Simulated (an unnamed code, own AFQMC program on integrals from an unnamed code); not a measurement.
# The tungsten atom (quintet): AFQMC on the coupled-cluster ladder, def2-TZVP, part 2 of 2

unnamed code, Gaussian basis, and an in-house AFQMC program on its integrals; all values are calculated; def2-TZVP, frozen cores. Earlier steps stand in the parts before.

## Step 9: wB97M-V (unrestricted)

File in.yaml:

```yaml
crystal:
  periodic: [false, false, false]
  atoms:
    - {symbol: W, position_ang: [0.000000, 0.000000, 0.000000]}
basis:
  gaussian: {orbitals: def2-TZVP}
magnetization: {spin_polarized: true, initial_magnetization: 4}
hamiltonian: {xc: {name: wB97M-V}}
output: {orbitals: {seedname: orbitals}}
```

Started as:

```
dft run in.yaml --threads 1 --pin off --events-out ev --progress --plain --max-ram 8192MiB --backend cpu
```

What it wrote, shortened:

```text
Functional definition: wB97M-V
  name "wB97M-V"
  cite "Mardirossian & Head-Gordon, J. Chem. Phys. 144, 214110 (2016) doi:10.1063/1.4952647"
  cite "Becke, J. Chem. Phys. 107, 8554 (1997) doi:10.1063/1.475007"
  cite "Vydrov & Van Voorhis, J. Chem. Phys. 133, 244103 (2010) doi:10.1063/1.3521275"
  # Of w^i u^j: cxij and so on, Table III.
[...]
  gx(w, u) = 1 - cx + cx01*u + cx10*w
  gss(w, u) = css00 + css04*u^4 + css10*w + css20*w^2 + css43*w^4*u^3
  gos(w, u) = cos00 + cos10*w + (cos20 + cos21*u)*w^2 + (cos60 + cos61*u)*w^6
[...]
      + integral(e_c_pw_mod_opposite_spin*gos(b97_w_opposite, b97_u_opposite)) + vv10(b, c)
353 factors; their error is unknown
64 factors; integrals over basis functions are off by at most 4.8e-5 eV
[...]
mean field -1818.65652143 eV, -66.8343944330 hartree, gradient 4.7e-6 eV, S^2 6.072830; 8 other end points of the search recorded, 0 dependent functions left out
reference -1818.65654966 eV, -66.8343954704 hartree; 9, 5 occupied and 31, 35 virtual orbitals, 353 factors
Total energy: -1818.65654966 eV, -66.8343954704 hartree
```

It took 15 s on 1 thread of AMD EPYC 7R13 (Zen 3), shared host; peak memory 1.6 GiB.

From the report: ⟨S²⟩ of the determinant 6.073 (pure quintet: 6.00).

## Step 10: B2PLYP (unrestricted)

Edit in.yaml of step 9 so:

```diff
@@ -7,3 +7,3 @@
 magnetization: {spin_polarized: true, initial_magnetization: 4}
-hamiltonian: {xc: {name: wB97M-V}}
-output: {orbitals: {seedname: orbitals}}
+hamiltonian: {xc: {name: B2PLYP}}
+correlation: {electrons: outside_noble_gas}
```

The command is unchanged.

What it wrote, shortened:

```text
Functional definition: B2PLYP
  name "B2PLYP"
  cite "Grimme, J. Chem. Phys. 124, 034108 (2006) doi:10.1063/1.2148954"
  cite "Becke, Phys. Rev. A 38, 3098 (1988) doi:10.1103/PhysRevA.38.3098"
  cite "Lee, Yang & Parr, Phys. Rev. B 37, 785 (1988) doi:10.1103/PhysRevB.37.785"
[...]
237 factors; integrals over basis functions are off by at most 1.1e-4 eV
[...]
mean field -1814.83103493 eV, -66.6938103972 hartree, gradient 5.2e-6 eV, S^2 6.177114; 10 other end points of the search recorded, 0 dependent functions left out
4 core orbitals not correlated: weight in the atoms' cores, before any rotation towards them, 1.000 or more for the frozen orbitals, at most 0.000 for the correlated occupied ones
reference -1814.83112446 eV, -66.6938136872 hartree; 5, 1 occupied and 31, 35 virtual orbitals, 237 factors
second order -2.64107016 eV of doubles, -0.00000000 eV of singles
Total energy: -1815.54421340 eV, -66.7200192226 hartree
```

It took 5 s on 1 thread of AMD EPYC 7R13 (Zen 3), shared host; peak memory 1.6 GiB.

From the report: ⟨S²⟩ of the determinant 6.177 (pure quintet: 6.00).

## Step 11: Phaseless AFQMC, CISD trial on UHF

It reads the integrals that the CCSD(T) run on this determinant wrote.

Started as:

```
afqmc ham --method phaseless --trial cisd --walkers 4000 --populations 20 --least-time 60 --time-step 0.005 --steps-per-block 50 --equilibration-blocks 40 --max-blocks 4000 --target-error 9e-05 --factor-cut 1e-05 --start spin_pure --seed 4246 --release-times 0.24,0.5,1,1.5 --release-step 0.02 --release-every 3 --taylor-order 6
```

What it wrote:

```text
orbitals 36  electrons 5 1  factors 237 of 237
reference energy -66.32048789 Eh
CCSD correlation -0.09090402 Eh in 17 cycles, weight of the determinant in the CISD state 0.9008
energy of the start -66.411031 Eh
 block  time / (1/Eh)  mean weight  energy / Eh
     1     0.250  1.0001  -66.411018
     2     0.500  1.0000  -66.411527
     3     0.750  0.9999  -66.412026
     4     1.000  1.0000  -66.412490
     5     1.250  1.0000  -66.412969
     6     1.500  1.0001  -66.413227
     7     1.750  1.0001  -66.413585
     8     2.000  0.9999  -66.413867
     9     2.250  0.9999  -66.413943
    10     2.500  1.0001  -66.414222
    13     3.250  0.9998  -66.414518
    17     4.250  1.0000  -66.414681
    21     5.250  1.0001  -66.415018
    25     6.250  0.9998  -66.414930
    29     7.250  0.9999  -66.415451
    33     8.250  1.0000  -66.415316
    37     9.250  1.0002  -66.415345
    41    10.250  0.9999  -66.415471
    45    11.250  1.0001  -66.414860
    49    12.250  0.9996  -66.415047
    53    13.250  0.9998  -66.415101
    57    14.250  0.9999  -66.415583
    61    15.250  0.9997  -66.415222
    65    16.250  1.0000  -66.415043
    69    17.250  1.0001  -66.415351
    73    18.250  1.0000  -66.414853
    77    19.250  0.9998  -66.414831
    81    20.250  0.9999  -66.415198
    85    21.250  1.0003  -66.415076
    89    22.250  1.0002  -66.415243
    93    23.250  0.9999  -66.415073
    97    24.250  1.0000  -66.414979
   101    25.250  0.9998  -66.415181
   105    26.250  1.0004  -66.414779
   109    27.250  1.0001  -66.414775
   113    28.250  1.0001  -66.414560
   117    29.250  1.0001  -66.414852
   121    30.250  1.0000  -66.414621
   125    31.250  0.9997  -66.415572
   129    32.250  1.0002  -66.414862
   133    33.250  1.0001  -66.414906
   137    34.250  1.0003  -66.414737
   141    35.250  0.9998  -66.414994
   145    36.250  1.0001  -66.415105
   149    37.250  0.9997  -66.414882
   153    38.250  1.0002  -66.414643
   157    39.250  1.0001  -66.414962
error from the spread of 20 populations
released: time / (1/Eh)  energy / Eh  error  mean overlap
  0.24  -66.415147  0.000045  0.9995
  0.50  -66.415360  0.000097  0.9999
  1.00  -66.415467  0.000049  1.0008
  1.50  -66.415502  0.000063  1.0010
energy -66.415032 +/- 0.000088 Eh
```

Energy -1807.2451 ± 0.0024 eV. Caveats: constraint bias not in the error.

## Step 12: Phaseless AFQMC, single-determinant trial on UHF

It reads the integrals that the CCSD(T) run on this determinant wrote.

Started as:

```
afqmc ham --method phaseless --trial hf --walkers 4000 --populations 20 --least-time 40 --time-step 0.005 --steps-per-block 20 --equilibration-blocks 160 --max-blocks 4000 --target-error 0.00045 --factor-cut 1e-05 --start spin_pure --seed 4290 --taylor-order 6
```

What it wrote:

```text
orbitals 36  electrons 5 1  factors 237 of 237
reference energy -66.32048789 Eh
CCSD correlation -0.09090402 Eh in 17 cycles, weight of the determinant in the CISD state 0.9008
energy of the start -66.321392 Eh
 block  time / (1/Eh)  mean weight  energy / Eh
     1     0.100  1.0003  -66.335644
     2     0.200  1.0004  -66.347099
     3     0.300  1.0007  -66.356967
     4     0.400  1.0004  -66.364417
     5     0.500  1.0005  -66.370506
     6     0.600  1.0004  -66.375784
     7     0.700  1.0005  -66.380204
     8     0.800  1.0003  -66.384124
     9     0.900  1.0003  -66.386665
    10     1.000  1.0002  -66.389008
    15     1.500  1.0000  -66.396432
    22     2.200  1.0001  -66.403900
    29     2.900  1.0001  -66.409395
    36     3.600  0.9999  -66.410267
    43     4.300  1.0000  -66.410459
    50     5.000  1.0000  -66.410029
    57     5.700  1.0000  -66.413257
    64     6.400  0.9999  -66.415145
    71     7.100  1.0000  -66.416684
    78     7.800  0.9999  -66.415953
    85     8.500  0.9999  -66.412335
    92     9.200  1.0002  -66.414524
    99     9.900  0.9998  -66.411269
   106    10.600  1.0000  -66.411459
   113    11.300  1.0001  -66.410805
   120    12.000  1.0003  -66.411021
   127    12.700  1.0002  -66.410144
   134    13.400  1.0001  -66.412806
   141    14.100  1.0000  -66.411409
   148    14.800  1.0001  -66.410126
   155    15.500  0.9999  -66.411555
   162    16.200  1.0000  -66.412067
   169    16.900  0.9997  -66.409184
   176    17.600  1.0001  -66.410208
   183    18.300  1.0000  -66.409982
   190    19.000  0.9998  -66.410911
   197    19.700  1.0002  -66.411206
   204    20.400  1.0001  -66.407488
   211    21.100  1.0000  -66.409898
   218    21.800  1.0001  -66.407663
   225    22.500  0.9999  -66.408227
   232    23.200  0.9998  -66.409477
   239    23.900  1.0001  -66.408619
   246    24.600  0.9999  -66.407150
   253    25.300  0.9997  -66.409787
   260    26.000  0.9998  -66.410732
   267    26.700  1.0001  -66.410988
   274    27.400  1.0002  -66.408141
   281    28.100  0.9998  -66.407400
   288    28.800  1.0002  -66.410865
   295    29.500  1.0001  -66.408691
error from the spread of 20 populations
energy -66.409722 +/- 0.000441 Eh
```

Energy -1807.1006 ± 0.0120 eV. Caveats: constraint bias not in the error.

## Step 13: Free-projection AFQMC, CISD trial on UHF

It reads the integrals that the CCSD(T) run on this determinant wrote.

Started as:

```
afqmc ham --method free --trial cisd --walkers 4000 --time-step 0.03 --max-blocks 4000 --target-error 0.00018 --factor-cut 1e-05 --seed 9930 --times 0,0.3,0.6,1.2,1.8,2.4,3.6,4.8,6 --taylor-order 8
```

What it wrote:

```text
orbitals 36  electrons 5 1  factors 237 of 237
reference energy -66.32048789 Eh
CCSD correlation -0.09090402 Eh in 17 cycles, weight of the determinant in the CISD state 0.9008
repeat  energy at the last time / Eh  error
    10  -66.416575  0.000068
    20  -66.416631  0.000046
    30  -66.416848  0.000244
    40  -66.416815  0.000184
time / (1/Eh)  energy / Eh  error  mean overlap
  0.00  -66.411387  0.000004  1.1102
  0.30  -66.413437  0.000010  1.1099
  0.60  -66.414481  0.000013  1.1102
  1.20  -66.415404  0.000013  1.1125
  1.80  -66.415840  0.000014  1.1134
  2.40  -66.416074  0.000019  1.1149
  3.60  -66.416360  0.000023  1.1189
  4.80  -66.416470  0.000039  1.1258
  6.00  -66.416804  0.000180  1.1332
energy -66.416804 +/- 0.000180 Eh
```

Hardware: 1 × NVIDIA H100 80GB HBM3 with 2 threads of AMD EPYC 7R13 (Zen 3), shared host.

Energy -1807.2933 ± 0.0049 eV. The run doesn't count as converged. Caveats: remainder of the start not in the error; start is not spin pure; phase noise grows fast.

## Step 14: AFQMC on the ladder

On the UHF determinant, counted from CCSDTQ (a yardstick, not exact):

```
                                                              level  energy (eV)  from CCSDTQ (kcal/mol)  statistical error (kcal/mol)
                                                                 HF   -1804.6724                  +59.64                                    
                                                                MP2   -1806.7275                  +12.25                                    
                                                               CCSD   -1807.1460                   +2.60                                    
                                                            CCSD(T)   -1807.2496                   +0.21                                    
                                                           CCSDT(Q)   -1807.2593                   -0.01                                    
                                                             CCSDTQ   -1807.2588                    0.00                                    
              Phaseless AFQMC, CISD trial, step 0.005, 4000 walkers   -1807.2451                   +0.32                          0.06
Phaseless AFQMC, single-determinant trial, step 0.005, 4000 walkers   -1807.1006                   +3.65                          0.28
```

The functionals' totals stand on their own zeros and serve differences with other points: PBE -1821.790 eV; r2SCAN -1822.007 eV; PBE0 -1820.713 eV; B3LYP -1821.685 eV; wB97M-V -1818.657 eV; B2PLYP -1815.544 eV.

## Step 15: Summary of results

This closing draws on all 2 parts.

```
                                                    quantity                  value
                                  CCSD(T) on UHF from CCSDTQ         +0.21 kcal/mol
              Phaseless AFQMC, CISD trial on UHF from CCSDTQ  +0.32 ± 0.06 kcal/mol
Phaseless AFQMC, single-determinant trial on UHF from CCSDTQ  +3.65 ± 0.28 kcal/mol
```

On UHF the phaseless walk with the CISD trial lies +0.32 kcal/mol from CCSDTQ, 6 times its error bar. A single-determinant trial moves the result by +3.33 kcal/mol. Error bars are statistical and leave out the constraint, the time step and what remains of the start. W carries a core potential, and spin-orbit coupling is left out.
